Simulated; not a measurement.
# GaPNH (triplet): B2PLYP, RPA-PBE over a scan of the distance Ga1–N2, cc-pVDZ

Aim: run GaPNH (triplet) with these functionals over a scan of the distance Ga1–N2, and hold them against the top wave-function level at the same points.

Method: cc-pVDZ, all electrons in the functionals, frozen cores in the correlation of double hybrids and RPA; program: unnamed code, Gaussian basis.

Plan: B2PLYP, RPA-PBE, at 1.421 Å; 1.621 Å; 1.821 Å; 1.957 Å; 2.242 Å; 2.555 Å; 2.944 Å; 3.361 Å; 3.928 Å; 4.888 Å; 6.121 Å.

31 further runs of the same task are left out: 6 for a known fault of the program, 1 for a mislabelled method, 21 that didn't finish, 3 set aside as unsound or not needed.

### Step 1. The system

The geometry derives from a PBE0/def2-TZVP stationary point (not a proven minimum). One bond is set to the value named and the two fragments are kept rigid. No spin-orbit coupling is included. The filled d shell of Ga may be among the frozen orbitals whatever the setting's name suggests; the logs give the count.

4 atoms, charge 0, spin multiplicity 3.

Atoms are counted from 1 here; the program's logs count them from 0.

Bond lengths: Ga1–N2 1.821 Å, Ga1–H4 1.580 Å, N2–P3 1.530 Å. Angles: N2–Ga1–H4 120.1°, Ga1–N2–P3 169.0°.

No dispersion term is added.

The geometry shown and the zero of energy belong to the point 1.821 Å. The yardstick, UCCSDT(Q), and other wave-function levels (R restricted, U unrestricted, valence and pair active spaces) come from earlier runs.

### Step 2. B2PLYP, 1.421 Å

Input file in.yaml:

```yaml
crystal:
  periodic: [false, false, false]
  atoms:
    - {symbol: Ga, position_ang: [-0.000005, -0.359155, 0.854839]}
    - {symbol: N, position_ang: [-0.000042, -0.211465, -0.558466]}
    - {symbol: P, position_ang: [0.000015, -0.346952, -2.082208]}
    - {symbol: H, position_ang: [0.000031, 0.917572, 1.785835]}
basis:
  gaussian: {orbitals: cc-pVDZ}
magnetization: {spin_polarized: true, initial_magnetization: 2}
hamiltonian: {xc: {name: B2PLYP}}
correlation: {electrons: outside_noble_gas}
```

On the command line:

```
dft run in.yaml --threads 1 --pin off --events-out ev --progress --plain --max-ram 2393MiB
```

Log:

```text
Functional definition: B2PLYP
  name "B2PLYP"
  cite "Grimme, J. Chem. Phys. 124, 034108 (2006) doi:10.1063/1.2148954"
  cite "Becke, Phys. Rev. A 38, 3098 (1988) doi:10.1103/PhysRevA.38.3098"
  cite "Lee, Yang & Parr, Phys. Rev. B 37, 785 (1988) doi:10.1103/PhysRevB.37.785"
  parameter a = 0.53
  parameter c = 0.27
  exchange = (1 - a)*b88_x + a*exact_x
  correlation = (1 - c)*lyp_c + c*(mp2_os + mp2_ss)
699 factors; integrals over basis functions are off by at most 8.9e-4 eV
mean field evaluation 1: about -63140.5352 eV, gradient 3.9e1 eV
mean field evaluation 2: about -63140.5448 eV, gradient 3.9e1 eV
mean field evaluation 4: about -63147.0268 eV, gradient 3.9e0 eV
mean field evaluation 8: about -63147.2340 eV, gradient 1.6e-1 eV
mean field evaluation 16: about -63147.2350 eV, gradient 8.2e-4 eV
mean field -63147.23504390 eV, -2320.6180851301 hartree, gradient 7.1e-6 eV, S^2 2.062849; 2 other end points of the search recorded, 0 dependent functions left out
20 core orbitals not correlated: weight in the atoms' cores, before any rotation towards them, 0.655 or more for the frozen orbitals, at most 0.296 for the correlated occupied ones
reference -63147.23518554 eV, -2320.6180903351 hartree; 8, 6 occupied and 36, 38 virtual orbitals, 699 factors
second order -10.40405884 eV of doubles, -0.00000000 eV of singles
Total energy: -63150.04428142 eV, -2320.7213227049 hartree
```

Wall time 3.9 s (1 thread of Arm Neoverse V2, shared host).

From the report: ⟨S²⟩ of the determinant 2.063 (pure triplet: 2.00).

### Step 3. B2PLYP, 1.621 Å

Input file in.yaml:

```yaml
crystal:
  periodic: [false, false, false]
  atoms:
    - {symbol: Ga, position_ang: [-0.000002, -0.369548, 0.954297]}
    - {symbol: N, position_ang: [-0.000045, -0.201072, -0.657924]}
    - {symbol: P, position_ang: [0.000012, -0.336559, -2.181666]}
    - {symbol: H, position_ang: [0.000034, 0.907179, 1.885293]}
basis:
  gaussian: {orbitals: cc-pVDZ}
magnetization: {spin_polarized: true, initial_magnetization: 2}
hamiltonian: {xc: {name: B2PLYP}}
correlation: {electrons: outside_noble_gas}
```

Same command.

Log, shortened:

```text
Functional definition: B2PLYP
  name "B2PLYP"
  cite "Grimme, J. Chem. Phys. 124, 034108 (2006) doi:10.1063/1.2148954"
  cite "Becke, Phys. Rev. A 38, 3098 (1988) doi:10.1103/PhysRevA.38.3098"
  cite "Lee, Yang & Parr, Phys. Rev. B 37, 785 (1988) doi:10.1103/PhysRevB.37.785"
[...]
698 factors; integrals over basis functions are off by at most 9.2e-4 eV
[...]
mean field -63150.21029729 eV, -2320.7274236753 hartree, gradient 5.9e-6 eV, S^2 2.056832; 3 other end points of the search recorded, 0 dependent functions left out
20 core orbitals not correlated: weight in the atoms' cores, before any rotation towards them, 0.675 or more for the frozen orbitals, at most 0.304 for the correlated occupied ones
reference -63150.21043985 eV, -2320.7274289145 hartree; 8, 6 occupied and 36, 38 virtual orbitals, 698 factors
second order -10.66187006 eV of doubles, -0.00000000 eV of singles
Total energy: -63153.08914477 eV, -2320.8332193690 hartree
```

Wall time 4.9 s (1 thread of Arm Neoverse V2, shared host).

From the report: ⟨S²⟩ of the determinant 2.057 (pure triplet: 2.00).

### Step 4. B2PLYP, 1.821 Å

Input file in.yaml:

```yaml
crystal:
  periodic: [false, false, false]
  atoms:
    - {symbol: Ga, position_ang: [0.000001, -0.379916, 1.053510]}
    - {symbol: N, position_ang: [-0.000047, -0.190704, -0.757137]}
    - {symbol: P, position_ang: [0.000010, -0.326191, -2.280879]}
    - {symbol: H, position_ang: [0.000037, 0.896811, 1.984506]}
basis:
  gaussian: {orbitals: cc-pVDZ}
magnetization: {spin_polarized: true, initial_magnetization: 2}
hamiltonian: {xc: {name: B2PLYP}}
correlation: {electrons: outside_noble_gas}
```

The command is unchanged.

Log, shortened:

```text
Functional definition: B2PLYP
  name "B2PLYP"
  cite "Grimme, J. Chem. Phys. 124, 034108 (2006) doi:10.1063/1.2148954"
  cite "Becke, Phys. Rev. A 38, 3098 (1988) doi:10.1103/PhysRevA.38.3098"
  cite "Lee, Yang & Parr, Phys. Rev. B 37, 785 (1988) doi:10.1103/PhysRevB.37.785"
[...]
694 factors; integrals over basis functions are off by at most 9.5e-4 eV
[...]
mean field -63150.87210362 eV, -2320.7517446097 hartree, gradient 9.8e-6 eV, S^2 2.036914; 5 other end points of the search recorded, 0 dependent functions left out
20 core orbitals not correlated: weight in the atoms' cores, before any rotation towards them, 0.833 or more for the frozen orbitals, at most 0.164 for the correlated occupied ones
reference -63150.87224653 eV, -2320.7517498614 hartree; 8, 6 occupied and 36, 38 virtual orbitals, 694 factors
second order -10.96142849 eV of doubles, -0.00000000 eV of singles
Total energy: -63153.83183222 eV, -2320.8605126294 hartree
```

It took 6.5 s on 1 thread of Arm Neoverse V2, shared host.

From the report: ⟨S²⟩ of the determinant 2.037 (pure triplet: 2.00).

### Step 5. B2PLYP, 1.957 Å

Input file in.yaml:

```yaml
crystal:
  periodic: [false, false, false]
  atoms:
    - {symbol: Ga, position_ang: [0.000003, -0.387009, 1.121387]}
    - {symbol: N, position_ang: [-0.000049, -0.183611, -0.825014]}
    - {symbol: P, position_ang: [0.000008, -0.319098, -2.348756]}
    - {symbol: H, position_ang: [0.000039, 0.889718, 2.052383]}
basis:
  gaussian: {orbitals: cc-pVDZ}
magnetization: {spin_polarized: true, initial_magnetization: 2}
hamiltonian: {xc: {name: B2PLYP}}
correlation: {electrons: outside_noble_gas}
```

The command is unchanged.

Log, shortened:

```text
Functional definition: B2PLYP
  name "B2PLYP"
  cite "Grimme, J. Chem. Phys. 124, 034108 (2006) doi:10.1063/1.2148954"
  cite "Becke, Phys. Rev. A 38, 3098 (1988) doi:10.1103/PhysRevA.38.3098"
  cite "Lee, Yang & Parr, Phys. Rev. B 37, 785 (1988) doi:10.1103/PhysRevB.37.785"
[...]
694 factors; integrals over basis functions are off by at most 9.6e-4 eV
[...]
mean field -63150.76397641 eV, -2320.7477710079 hartree, gradient 9.0e-6 eV, S^2 2.026943; 5 other end points of the search recorded, 0 dependent functions left out
20 core orbitals not correlated: weight in the atoms' cores, before any rotation towards them, 0.940 or more for the frozen orbitals, at most 0.069 for the correlated occupied ones
reference -63150.76411926 eV, -2320.7477762576 hartree; 8, 6 occupied and 36, 38 virtual orbitals, 694 factors
second order -11.18314982 eV of doubles, -0.00000000 eV of singles
Total energy: -63153.78356972 eV, -2320.8587390150 hartree
```

Run time: 7 s. Hardware: 1 thread of Arm Neoverse V2, shared host.

From the report: ⟨S²⟩ of the determinant 2.027 (pure triplet: 2.00).

From 1.821 Å: +1.1 kcal/mol.

### Step 6. B2PLYP, 2.242 Å

Input file in.yaml:

```yaml
crystal:
  periodic: [false, false, false]
  atoms:
    - {symbol: Ga, position_ang: [0.000006, -0.401820, 1.263115]}
    - {symbol: N, position_ang: [-0.000053, -0.168800, -0.966742]}
    - {symbol: P, position_ang: [0.000004, -0.304287, -2.490484]}
    - {symbol: H, position_ang: [0.000042, 0.874907, 2.194111]}
basis:
  gaussian: {orbitals: cc-pVDZ}
magnetization: {spin_polarized: true, initial_magnetization: 2}
hamiltonian: {xc: {name: B2PLYP}}
correlation: {electrons: outside_noble_gas}
```

Launched as before.

Log, shortened:

```text
Functional definition: B2PLYP
  name "B2PLYP"
  cite "Grimme, J. Chem. Phys. 124, 034108 (2006) doi:10.1063/1.2148954"
  cite "Becke, Phys. Rev. A 38, 3098 (1988) doi:10.1103/PhysRevA.38.3098"
  cite "Lee, Yang & Parr, Phys. Rev. B 37, 785 (1988) doi:10.1103/PhysRevB.37.785"
[...]
696 factors; integrals over basis functions are off by at most 8.9e-4 eV
[...]
mean field -63150.03554603 eV, -2320.7210016853 hartree, gradient 9.9e-6 eV, S^2 2.020159; 7 other end points of the search recorded, 0 dependent functions left out
20 core orbitals not correlated: weight in the atoms' cores, before any rotation towards them, 0.995 or more for the frozen orbitals, at most 0.009 for the correlated occupied ones
reference -63150.03569161 eV, -2320.7210070351 hartree; 8, 6 occupied and 36, 38 virtual orbitals, 696 factors
second order -11.72680442 eV of doubles, -0.00000000 eV of singles
Total energy: -63153.20192880 eV, -2320.8373641058 hartree
```

It took 7.5 s on 1 thread of Arm Neoverse V2, shared host.

From the report: ⟨S²⟩ of the determinant 2.020 (pure triplet: 2.00).

From 1.821 Å: +14.5 kcal/mol.

### Step 7. B2PLYP, 2.555 Å

Input file in.yaml:

```yaml
crystal:
  periodic: [false, false, false]
  atoms:
    - {symbol: Ga, position_ang: [0.000010, -0.418085, 1.418768]}
    - {symbol: N, position_ang: [-0.000057, -0.152535, -1.122395]}
    - {symbol: P, position_ang: [0.000000, -0.288022, -2.646137]}
    - {symbol: H, position_ang: [0.000046, 0.858642, 2.349764]}
basis:
  gaussian: {orbitals: cc-pVDZ}
magnetization: {spin_polarized: true, initial_magnetization: 2}
hamiltonian: {xc: {name: B2PLYP}}
correlation: {electrons: outside_noble_gas}
```

Same command.

Log, shortened:

```text
Functional definition: B2PLYP
  name "B2PLYP"
  cite "Grimme, J. Chem. Phys. 124, 034108 (2006) doi:10.1063/1.2148954"
  cite "Becke, Phys. Rev. A 38, 3098 (1988) doi:10.1103/PhysRevA.38.3098"
  cite "Lee, Yang & Parr, Phys. Rev. B 37, 785 (1988) doi:10.1103/PhysRevB.37.785"
[...]
696 factors; integrals over basis functions are off by at most 9.0e-4 eV
[...]
mean field -63149.27917388 eV, -2320.6932055213 hartree, gradient 8.1e-6 eV, S^2 2.043693; 8 other end points of the search recorded, 0 dependent functions left out
20 core orbitals not correlated: weight in the atoms' cores, before any rotation towards them, 0.996 or more for the frozen orbitals, at most 0.006 for the correlated occupied ones
reference -63149.27931815 eV, -2320.6932108229 hartree; 8, 6 occupied and 36, 38 virtual orbitals, 696 factors
second order -12.15556554 eV of doubles, -0.00000000 eV of singles
Total energy: -63152.56132084 eV, -2320.8138221974 hartree
```

It took 10 s on 1 thread of Arm Neoverse V2, shared host.

From the report: ⟨S²⟩ of the determinant 2.044 (pure triplet: 2.00).

From 1.821 Å: +29.3 kcal/mol.

### Step 8. B2PLYP, 2.944 Å

Input file in.yaml:

```yaml
crystal:
  periodic: [false, false, false]
  atoms:
    - {symbol: Ga, position_ang: [0.000016, -0.438300, 1.612214]}
    - {symbol: N, position_ang: [-0.000062, -0.132320, -1.315841]}
    - {symbol: P, position_ang: [-0.000005, -0.267807, -2.839583]}
    - {symbol: H, position_ang: [0.000052, 0.838427, 2.543210]}
basis:
  gaussian: {orbitals: cc-pVDZ}
magnetization: {spin_polarized: true, initial_magnetization: 2}
hamiltonian: {xc: {name: B2PLYP}}
correlation: {electrons: outside_noble_gas}
```

Launched as before.

Log, shortened:

```text
Functional definition: B2PLYP
  name "B2PLYP"
  cite "Grimme, J. Chem. Phys. 124, 034108 (2006) doi:10.1063/1.2148954"
  cite "Becke, Phys. Rev. A 38, 3098 (1988) doi:10.1103/PhysRevA.38.3098"
  cite "Lee, Yang & Parr, Phys. Rev. B 37, 785 (1988) doi:10.1103/PhysRevB.37.785"
[...]
696 factors; integrals over basis functions are off by at most 9.0e-4 eV
[...]
mean field -63148.89200814 eV, -2320.6789774428 hartree, gradient 7.0e-6 eV, S^2 2.049732; 6 other end points of the search recorded, 0 dependent functions left out
20 core orbitals not correlated: weight in the atoms' cores, before any rotation towards them, 0.980 or more for the frozen orbitals, at most 0.033 for the correlated occupied ones
reference -63148.89215641 eV, -2320.6789828915 hartree; 8, 6 occupied and 36, 38 virtual orbitals, 696 factors
second order -12.03966424 eV of doubles, -0.00000000 eV of singles
Total energy: -63152.14286575 eV, -2320.7984442565 hartree
```

Run time: 7.5 s. Hardware: 1 thread of Arm Neoverse V2, shared host.

From the report: ⟨S²⟩ of the determinant 2.050 (pure triplet: 2.00).

From 1.821 Å: +38.9 kcal/mol.

### Step 9. B2PLYP, 3.361 Å

Input file in.yaml:

```yaml
crystal:
  periodic: [false, false, false]
  atoms:
    - {symbol: Ga, position_ang: [0.000021, -0.459971, 1.819585]}
    - {symbol: N, position_ang: [-0.000068, -0.110649, -1.523212]}
    - {symbol: P, position_ang: [-0.000011, -0.246136, -3.046954]}
    - {symbol: H, position_ang: [0.000057, 0.816756, 2.750581]}
basis:
  gaussian: {orbitals: cc-pVDZ}
magnetization: {spin_polarized: true, initial_magnetization: 2}
hamiltonian: {xc: {name: B2PLYP}}
correlation: {electrons: outside_noble_gas}
```

Same command.

Log, shortened:

```text
Functional definition: B2PLYP
  name "B2PLYP"
  cite "Grimme, J. Chem. Phys. 124, 034108 (2006) doi:10.1063/1.2148954"
  cite "Becke, Phys. Rev. A 38, 3098 (1988) doi:10.1103/PhysRevA.38.3098"
  cite "Lee, Yang & Parr, Phys. Rev. B 37, 785 (1988) doi:10.1103/PhysRevB.37.785"
[...]
696 factors; integrals over basis functions are off by at most 9.5e-4 eV
[...]
mean field -63148.74174027 eV, -2320.6734552003 hartree, gradient 9.3e-6 eV, S^2 2.027485; 6 other end points of the search recorded, 0 dependent functions left out
20 core orbitals not correlated: weight in the atoms' cores, before any rotation towards them, 0.998 or more for the frozen orbitals, at most 0.002 for the correlated occupied ones
reference -63148.74189096 eV, -2320.6734607383 hartree; 8, 6 occupied and 36, 38 virtual orbitals, 696 factors
second order -12.05092571 eV of doubles, -0.00000000 eV of singles
Total energy: -63151.99564091 eV, -2320.7930338432 hartree
```

It took 9 s on 1 thread of Arm Neoverse V2, shared host.

From the report: ⟨S²⟩ of the determinant 2.027 (pure triplet: 2.00).

From 1.821 Å: +42.3 kcal/mol.

### Step 10. B2PLYP, 3.928 Å

Input file in.yaml:

```yaml
crystal:
  periodic: [false, false, false]
  atoms:
    - {symbol: Ga, position_ang: [0.000029, -0.489436, 2.101550]}
    - {symbol: N, position_ang: [-0.000075, -0.081184, -1.805177]}
    - {symbol: P, position_ang: [-0.000018, -0.216671, -3.328919]}
    - {symbol: H, position_ang: [0.000065, 0.787291, 3.032546]}
basis:
  gaussian: {orbitals: cc-pVDZ}
magnetization: {spin_polarized: true, initial_magnetization: 2}
hamiltonian: {xc: {name: B2PLYP}}
correlation: {electrons: outside_noble_gas}
```

Launched as before.

Log, shortened:

```text
Functional definition: B2PLYP
  name "B2PLYP"
  cite "Grimme, J. Chem. Phys. 124, 034108 (2006) doi:10.1063/1.2148954"
  cite "Becke, Phys. Rev. A 38, 3098 (1988) doi:10.1103/PhysRevA.38.3098"
  cite "Lee, Yang & Parr, Phys. Rev. B 37, 785 (1988) doi:10.1103/PhysRevB.37.785"
[...]
696 factors; integrals over basis functions are off by at most 9.8e-4 eV
[...]
mean field -63148.64657319 eV, -2320.6699578749 hartree, gradient 1.7e-6 eV, S^2 2.011240; 6 other end points of the search recorded, 0 dependent functions left out
20 core orbitals not correlated: weight in the atoms' cores, before any rotation towards them, 0.998 or more for the frozen orbitals, at most 0.002 for the correlated occupied ones
reference -63148.64673405 eV, -2320.6699637863 hartree; 8, 6 occupied and 36, 38 virtual orbitals, 696 factors
second order -12.06295661 eV of doubles, -0.00000000 eV of singles
Total energy: -63151.90373234 eV, -2320.7896562656 hartree
```

Wall time 10 s (1 thread of Arm Neoverse V2, shared host).

From the report: ⟨S²⟩ of the determinant 2.011 (pure triplet: 2.00).

From 1.821 Å: +44.5 kcal/mol.

### Step 11. B2PLYP, 4.888 Å

Input file in.yaml:

```yaml
crystal:
  periodic: [false, false, false]
  atoms:
    - {symbol: Ga, position_ang: [0.000041, -0.539324, 2.578950]}
    - {symbol: N, position_ang: [-0.000088, -0.031296, -2.282577]}
    - {symbol: P, position_ang: [-0.000031, -0.166783, -3.806319]}
    - {symbol: H, position_ang: [0.000077, 0.737403, 3.509946]}
basis:
  gaussian: {orbitals: cc-pVDZ}
magnetization: {spin_polarized: true, initial_magnetization: 2}
hamiltonian: {xc: {name: B2PLYP}}
correlation: {electrons: outside_noble_gas}
```

Launched as before.

Log, shortened:

```text
Functional definition: B2PLYP
  name "B2PLYP"
  cite "Grimme, J. Chem. Phys. 124, 034108 (2006) doi:10.1063/1.2148954"
  cite "Becke, Phys. Rev. A 38, 3098 (1988) doi:10.1103/PhysRevA.38.3098"
  cite "Lee, Yang & Parr, Phys. Rev. B 37, 785 (1988) doi:10.1103/PhysRevB.37.785"
[...]
696 factors; integrals over basis functions are off by at most 9.9e-4 eV
[...]
mean field -63148.57631235 eV, -2320.6673758366 hartree, gradient 1.0e-6 eV, S^2 2.008623; 6 other end points of the search recorded, 0 dependent functions left out
20 core orbitals not correlated: weight in the atoms' cores, before any rotation towards them, 0.998 or more for the frozen orbitals, at most 0.002 for the correlated occupied ones
reference -63148.57648458 eV, -2320.6673821658 hartree; 8, 6 occupied and 36, 38 virtual orbitals, 696 factors
second order -12.03048967 eV of doubles, -0.00000000 eV of singles
Total energy: -63151.82471679 eV, -2320.7867524978 hartree
```

Wall time 11 s (1 thread of Arm Neoverse V2, shared host).

From the report: ⟨S²⟩ of the determinant 2.009 (pure triplet: 2.00).

From 1.821 Å: +46.3 kcal/mol.

### Step 12. B2PLYP, 6.121 Å

Input file in.yaml:

```yaml
crystal:
  periodic: [false, false, false]
  atoms:
    - {symbol: Ga, position_ang: [0.000057, -0.603399, 3.192112]}
    - {symbol: N, position_ang: [-0.000104, 0.032779, -2.895739]}
    - {symbol: P, position_ang: [-0.000047, -0.102708, -4.419481]}
    - {symbol: H, position_ang: [0.000093, 0.673328, 4.123108]}
basis:
  gaussian: {orbitals: cc-pVDZ}
magnetization: {spin_polarized: true, initial_magnetization: 2}
hamiltonian: {xc: {name: B2PLYP}}
correlation: {electrons: outside_noble_gas}
```

The command is unchanged.

Log, shortened:

```text
Functional definition: B2PLYP
  name "B2PLYP"
  cite "Grimme, J. Chem. Phys. 124, 034108 (2006) doi:10.1063/1.2148954"
  cite "Becke, Phys. Rev. A 38, 3098 (1988) doi:10.1103/PhysRevA.38.3098"
  cite "Lee, Yang & Parr, Phys. Rev. B 37, 785 (1988) doi:10.1103/PhysRevB.37.785"
[...]
696 factors; integrals over basis functions are off by at most 9.9e-4 eV
[...]
mean field -63148.55191557 eV, -2320.6664792714 hartree, gradient 1.6e-8 eV, S^2 2.008657; 6 other end points of the search recorded, 0 dependent functions left out
20 core orbitals not correlated: weight in the atoms' cores, before any rotation towards them, 0.998 or more for the frozen orbitals, at most 0.002 for the correlated occupied ones
reference -63148.55210092 eV, -2320.6664860829 hartree; 8, 6 occupied and 36, 38 virtual orbitals, 696 factors
second order -12.02024574 eV of doubles, -0.00000000 eV of singles
Total energy: -63151.79756727 eV, -2320.7857547714 hartree
```

Run time: 11 s. Hardware: 1 thread of Arm Neoverse V2, shared host.

From the report: ⟨S²⟩ of the determinant 2.009 (pure triplet: 2.00).

From 1.821 Å: +46.9 kcal/mol.

### Step 13. RPA-PBE, 1.421 Å

Input file in.yaml:

```yaml
crystal:
  periodic: [false, false, false]
  atoms:
    - {symbol: Ga, position_ang: [-0.000005, -0.359155, 0.854839]}
    - {symbol: N, position_ang: [-0.000042, -0.211465, -0.558466]}
    - {symbol: P, position_ang: [0.000015, -0.346952, -2.082208]}
    - {symbol: H, position_ang: [0.000031, 0.917572, 1.785835]}
basis:
  gaussian: {orbitals: cc-pVDZ}
magnetization: {spin_polarized: true, initial_magnetization: 2}
hamiltonian: {xc: {name: PBE}}
correlation: {method: rpa, electrons: outside_noble_gas}
```

Same command.

Log, shortened:

```text
Functional definition: PBE
  name "PBE"
  cite "Perdew, Burke & Ernzerhof, Phys. Rev. Lett. 77, 3865 (1996) doi:10.1103/PhysRevLett.77.3865"
  parent pbe
[...]
699 factors; integrals over basis functions are off by at most 8.9e-4 eV
[...]
mean field -63152.71950044 eV, -2320.8196351903 hartree, gradient 6.8e-6 eV, S^2 2.012773; 2 other end points of the search recorded, 0 dependent functions left out
20 core orbitals not correlated: weight in the atoms' cores, before any rotation towards them, 0.523 or more for the frozen orbitals, at most 0.390 for the correlated occupied ones
reference -63096.28620149 eV, -2318.7457497058 hartree; 8, 6 occupied and 36, 38 virtual orbitals, 699 factors
Total energy: -63110.21737043 eV, -2319.2577107216 hartree
```

It took 3.9 s on 1 thread of Arm Neoverse V2, shared host.

From the report: ⟨S²⟩ of the determinant 2.013 (pure triplet: 2.00).

(Part 1 of 2 ends here.)
